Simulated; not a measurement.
**HgTe: response to strain**

HgTe is deformed so: equal xx and yy strain of -3 %. What stress and forces result, by LAPW, PAW and all-electron datasets made for the crystal?

Method: DFT PBE, scalar-relativistic.

## Step 1: The starting structure

It takes space group Fm-3m (No. 225, cubic). Conventional cell: a = 5.843 Å, b = 5.843 Å, c = 5.843 Å, α = 90.00°, β = 90.00°, γ = 90.00°. Hg (site symmetry m-3m) has 6 Te at 2.92 Å as nearest neighbours. Te (site symmetry m-3m) has 6 Hg at 2.92 Å as nearest neighbours.

Coordinates:

```cif
data_structure
_symmetry_space_group_name_H-M 'Fm-3m'
_symmetry_Int_Tables_number 225
_cell_length_a 5.8430
_cell_length_b 5.8430
_cell_length_c 5.8430
_cell_angle_alpha 90.000
_cell_angle_beta 90.000
_cell_angle_gamma 90.000
_cell_volume 199.48
loop_
_atom_site_label
_atom_site_type_symbol
_atom_site_symmetry_multiplicity
_atom_site_Wyckoff_symbol
_atom_site_fract_x
_atom_site_fract_y
_atom_site_fract_z
_atom_site_occupancy
Hg1 Hg 4 a 0.00000 0.00000 0.00000 1
Te1 Te 4 b 0.50000 0.00000 0.00000 1
```

The file gives the conventional cell by its symmetry; the runs use the cell typed in the input.

Atoms are numbered in the order of the input: Hg1, Te2.

## Step 2: The deformed structure

Space group Fm-3m before, I4/mmm after.

## Step 3: All-electron LAPW

input.yaml reads:

```yaml
crystal:
  lattice:
    - [0.0, 2.833855, 2.9215]
    - [2.833855, 0.0, 2.9215]
    - [2.833855, 2.833855, 0.0]
  atoms:
    - { symbol: Hg, position: [0.0, 0.0, 0.0] }
    - { symbol: Te, position: [0.5, 0.5, 0.5] }
kpoints:
  mp_grid: { grid: [10, 10, 10] }
  band_path:
    path:
      - [0.0, 0.0, 0.0]
      - [0.0, 0.5, 0.5]
      - [0.25, 0.75, 0.5]
      - [0.0, 0.5, 0.0]
      - [0.0, 0.0, 0.0]
      - [0.5, 0.5, 0.0]
      - [0.3676125, 0.6323875, 0.0]
      - [-0.3676125, 0.3676125, 0.0]
      - [0.0, 0.0, 0.0]
    npoints: 5
scf:
  occupations: { method: fermi_dirac, width: 0.08 }
hamiltonian:
  xc: pbe
  pseudopotentials: { kind: all_electron, lapw: { basis_error: 0.001 } }
output:
  forces: true
  stress: true
  eigenvalues: true
```

On the command line:

```sh
$ dft run input.yaml --threads 1 --pin off --max-ram 3072MiB --backend cpu --events-out ev --progress --plain --runs-dir out
```

Standard output, shortened:

```text
LAPW: plane waves up to 8.111 Å⁻¹, error target 1.0e-3 eV per atom; small_component_spin mean_spin; Te in spheres of 1.396 Å, 24 of its electrons in bands, Dirac shells []; Hg in spheres of 1.438 Å, 44 of its electrons in bands, Dirac shells []
[...]
Pseudopotentials: kind: all_electron
Pseudopotential: Hg, LAPW, valence charge 44, Koelling and Harmon's equation, gaussian nucleus
Pseudopotential: Te, LAPW, valence charge 24, Koelling and Harmon's equation, gaussian nucleus
Functional definition: PBE
[...]
Crystal: 2 atoms, lattice volume = 46.924 Å³
Basis set: ecut = 250.66357549867922 eV, 411 PW (Γ), exchange–correlation at level 2
Bands: 41, of which v1, the nominal top of the filled ones, is band 34 counted from 1 (33 counted from 0)
Symmetry: 16 space group operations
Space group: I4/mmm (ITA 139), of the structure as read, at distance tolerance 3.6e-5 Å
k-points: 102 of 1000
[...]
SCF iter   1: F=—  HF=-718714.020125 eV  |F-HF|=—  |Δ(HF+E_count)|=         —  Δρ=2.04e-2  dr2=3.38e-1  ethr=4.96e-4  ⟨swp⟩=2.6  Hψ=25915  notcnv=0
[...]
SCF iter  10: F=-718713.790773 eV  HF=-718713.790773 eV  |F-HF|=4.89e-9  |Δ(HF+E_count)|=   7.53e-8  Δρ=5.23e-6  dr2=2.02e-8  ethr=2.02e-10  ⟨swp⟩=3.0  Hψ=12509  notcnv=0
[...]
NSCF: frozen V_eff on 41 k-points
SCF converged after 10 iterations
Free energy (F): -718713.790773 eV
[...]
E sigma→0 (E₀):  -718713.784118 eV
Entropy (-TS):   -0.013309 eV (-6.654 meV/atom)
Fermi energy:    17.902056 eV
[...]
--- Forces (eV/Å), atoms counted from 1 ---
  atom   1  Hg    -0.00000000     0.00000000    -0.00000000
  atom   2  Te     0.00000000     0.00000000    -0.00000000
[...]
--- Stress (GPa, compression-positive) ---
       19.255018       0.000000       0.000000
        0.000000      19.255018       0.000000
        0.000000       0.000000      13.702598
  P = ⅓ Tr σ = 17.4042 GPa (174.042 kbar)
--- Band table (eV; the first three rows and the last of 102) ---
[...]
```

It took 46 s on 1 thread of Intel Xeon Platinum 8488C (Sapphire Rapids), shared host; peak memory 0.61 GiB.

This run gives: pressure 17.40 GPa; no gap.

## Step 4: PAW with frozen cores

input.yaml reads:

```yaml
crystal:
  lattice:
    - [0.0, 2.833855, 2.9215]
    - [2.833855, 0.0, 2.9215]
    - [2.833855, 2.833855, 0.0]
  atoms:
    - { symbol: Hg, position: [0.0, 0.0, 0.0] }
    - { symbol: Te, position: [0.5, 0.5, 0.5] }
kpoints:
  mp_grid: { grid: [10, 10, 10] }
scf:
  occupations: { method: fermi_dirac, width: 0.08 }
hamiltonian:
  xc: pbe
  pseudopotentials: { kind: paw }
output:
  forces: true
  stress: true
  eigenvalues: true
  efg: { contact_densities: true }
```

On the command line:

```sh
$ dft run input.yaml --threads 1 --pin off --max-ram 3072MiB --backend cpu --events-out ev --progress --plain --runs-dir out
```

Standard output, shortened:

```text
Te, Hg: output.efg is read without spin–orbit coupling, which moves field gradients at and beside such atoms by some per cent and up to a factor of two; PAW files take it under magnetization.noncollinear and magnetization.spin_orbit
[...]
Pseudopotentials: kind: paw
Pseudopotential: Hg, paw, valence charge 20, recommended cutoff 420 eV (normal)
Pseudopotential: Te, paw, valence charge 16, recommended cutoff 420 eV (normal)
[... 1 set-up line as earlier in the session ...]
[...]
Crystal: 2 atoms, lattice volume = 46.924 Å³
Basis set: ecut = 420 eV, 909 PW (Γ), exchange–correlation on 60×60×54 points (8 copies of the dense FFT grid, shifted against one another)
Bands: 22, of which v1, the nominal top of the filled ones, is band 18 counted from 1 (17 counted from 0)
[... 2 set-up lines as earlier in the session ...]
k-points: 102 of 1000
[...]
Free energy (F): -20792.981991 eV
[...]
E sigma→0 (E₀):  -20792.975337 eV
Entropy (-TS):   -0.013307 eV (-6.654 meV/atom)
Fermi energy:    14.876353 eV
[...]
--- Forces (eV/Å), atoms counted from 1 ---
  atom   1  Hg    -0.00000000     0.00000000     0.00000000
  atom   2  Te     0.00000000     0.00000000     0.00000000
[...]
--- Stress (GPa, compression-positive) ---
       19.259731       0.000000       0.000000
        0.000000      19.259731       0.000000
        0.000000       0.000000      13.702060
  P = ⅓ Tr σ = 17.4072 GPa (174.072 kbar)
--- PAW observables at the nuclei: V_zz in 10²¹ V/m², potentials from the cell's mean, atoms counted from 1 ---
  atom   1  Hg V_zz =    +4.638125   η = 0.0000   by run symmetry: allowed
            electrostatic potential = -16795.281088 V   contact ρ = 14129400.073315 e/Å³
  atom   2  Te V_zz =    -4.496333   η = 0.0000   by run symmetry: allowed
            electrostatic potential = -8654.548790 V   contact ρ = 1468754.257316 e/Å³
--- Band table (eV; the first three rows and the last of 102) ---
[... band rows left out ...]
[...]
```

Run time: 6.2 s. Hardware: 1 thread of Intel Xeon Platinum 8488C (Sapphire Rapids), shared host; peak memory 0.5 GiB.

This run gives: pressure 17.41 GPa; no gap; Vzz Hg1 4.64 (η = 0.00), Te2 -4.50 (η = 0.00) (10²¹ V/m²).

## Step 5: All-electron PAW on datasets made for the crystal

input.yaml: that of step 4 with these lines changed.

```diff
@@ -14,3 +14,3 @@
   xc: pbe
-  pseudopotentials: { kind: paw }
+  pseudopotentials: { kind: all_electron, datasets: crystal }
 output:
```

On the command line:

```sh
$ dft run input.yaml --threads 1 --pin off --max-ram 3072MiB --backend cpu --events-out ev --progress --plain --runs-dir out
```

Standard output, shortened:

```text
[...]
Te, Hg: output.efg is read without spin–orbit coupling, which moves field gradients at and beside such atoms by some per cent and up to a factor of two; PAW files take it under magnetization.noncollinear and magnetization.spin_orbit
[...]
[... 1 set-up line as earlier in the session ...]
Pseudopotential: Hg, paw, valence charge 20, recommended cutoff 260 eV (normal), Koelling and Harmon's equation, gaussian nucleus
Pseudopotential: Te, paw, valence charge 16, recommended cutoff 260 eV (normal), Koelling and Harmon's equation, gaussian nucleus
[... 1 set-up line as earlier in the session ...]
[...]
Crystal: 2 atoms, lattice volume = 46.924 Å³
Basis set: ecut = 260 eV, 443 PW (Γ), exchange–correlation on 48×48×48 points (8 copies of the dense FFT grid, shifted against one another)
Bands: 13, of which v1, the nominal top of the filled ones, is band 9 counted from 1 (8 counted from 0)
[... 1 set-up line as earlier in the session ...]
[...]
  atom   1  Hg    -0.00000000    -0.00000000     0.00000000
  atom   2  Te     0.00000000     0.00000000    -0.00000000
[...]
--- Stress (GPa, compression-positive) ---
       19.256435       0.000000       0.000000
        0.000000      19.256435       0.000000
        0.000000       0.000000      13.702865
  P = ⅓ Tr σ = 17.4052 GPa (174.052 kbar)
  It holds what live shells' own plane waves past their cutoff add
--- PAW observables at the nuclei: V_zz in 10²¹ V/m², potentials from the cell's mean, atoms counted from 1 ---
  atom   1  Hg V_zz =    +4.557668   η = 0.0000   by run symmetry: allowed
            electrostatic potential = -16795.170654 V   contact ρ = 14120679.036444 e/Å³
  atom   2  Te V_zz =    -4.381828   η = 0.0000   by run symmetry: allowed
            electrostatic potential = -8654.489369 V   contact ρ = 1468595.467678 e/Å³
--- Band table (eV; the first three rows and the last of 102) ---
  k-point 0: bands = ["4.3096", "10.3097", "10.3316", "10.3645", "10.4267", "10.4267", "16.7750", "16.7750", "16.9970", "17.9128", "25.4287"]
[...]
```

Run time: 13 s. Hardware: 1 thread of Intel Xeon Platinum 8488C (Sapphire Rapids), shared host; peak memory 0.6 GiB.

In short: pressure 17.41 GPa; no gap; Vzz Hg1 4.56 (η = 0.00), Te2 -4.38 (η = 0.00) (10²¹ V/m²).

## Step 6: Side by side

Stress (GPa, compression positive):

| method | xx | yy | zz | yz | xz | xy |
| --- | --- | --- | --- | --- | --- | --- |
| LAPW | 19.26 | 19.26 | 13.70 | 0.00 | 0.00 | 0.00 |
| PAW | 19.26 | 19.26 | 13.70 | 0.00 | 0.00 | 0.00 |
| crystal datasets | 19.26 | 19.26 | 13.70 | 0.00 | 0.00 | 0.00 |

| method | pressure (GPa) | Vzz Hg1 (10²¹ V/m²) | Vzz Te2 (10²¹ V/m²) | SCF cycles, all passes |
| --- | --- | --- | --- | --- |
| LAPW | 17.40 | – | – | 10 |
| PAW | 17.41 | 4.64 | -4.50 | 6 |
| crystal datasets | 17.41 | 4.56 | -4.38 | 9 |

## Step 7: What came out

| quantity | value |
| --- | --- |
| pressure | LAPW 17.40, PAW 17.41, crystal datasets 17.41 GPa |
| largest shear or deviatoric stress (LAPW) | 3.70 GPa |

**Reading.** The largest part of the stress beyond the pressure is 3.70 GPa in size, in the zz component; the atoms are carried along and not relaxed. No run of the undeformed cell stands beside it, so the pressure holds what the given cell had before the change. PAW: stress within 0.01 GPa of LAPW. Crystal datasets: stress within 0.01 GPa of LAPW. Spin-orbit coupling is left out, though the cell holds Hg; in elements this heavy it can shift bands and gaps by tenths of an eV.
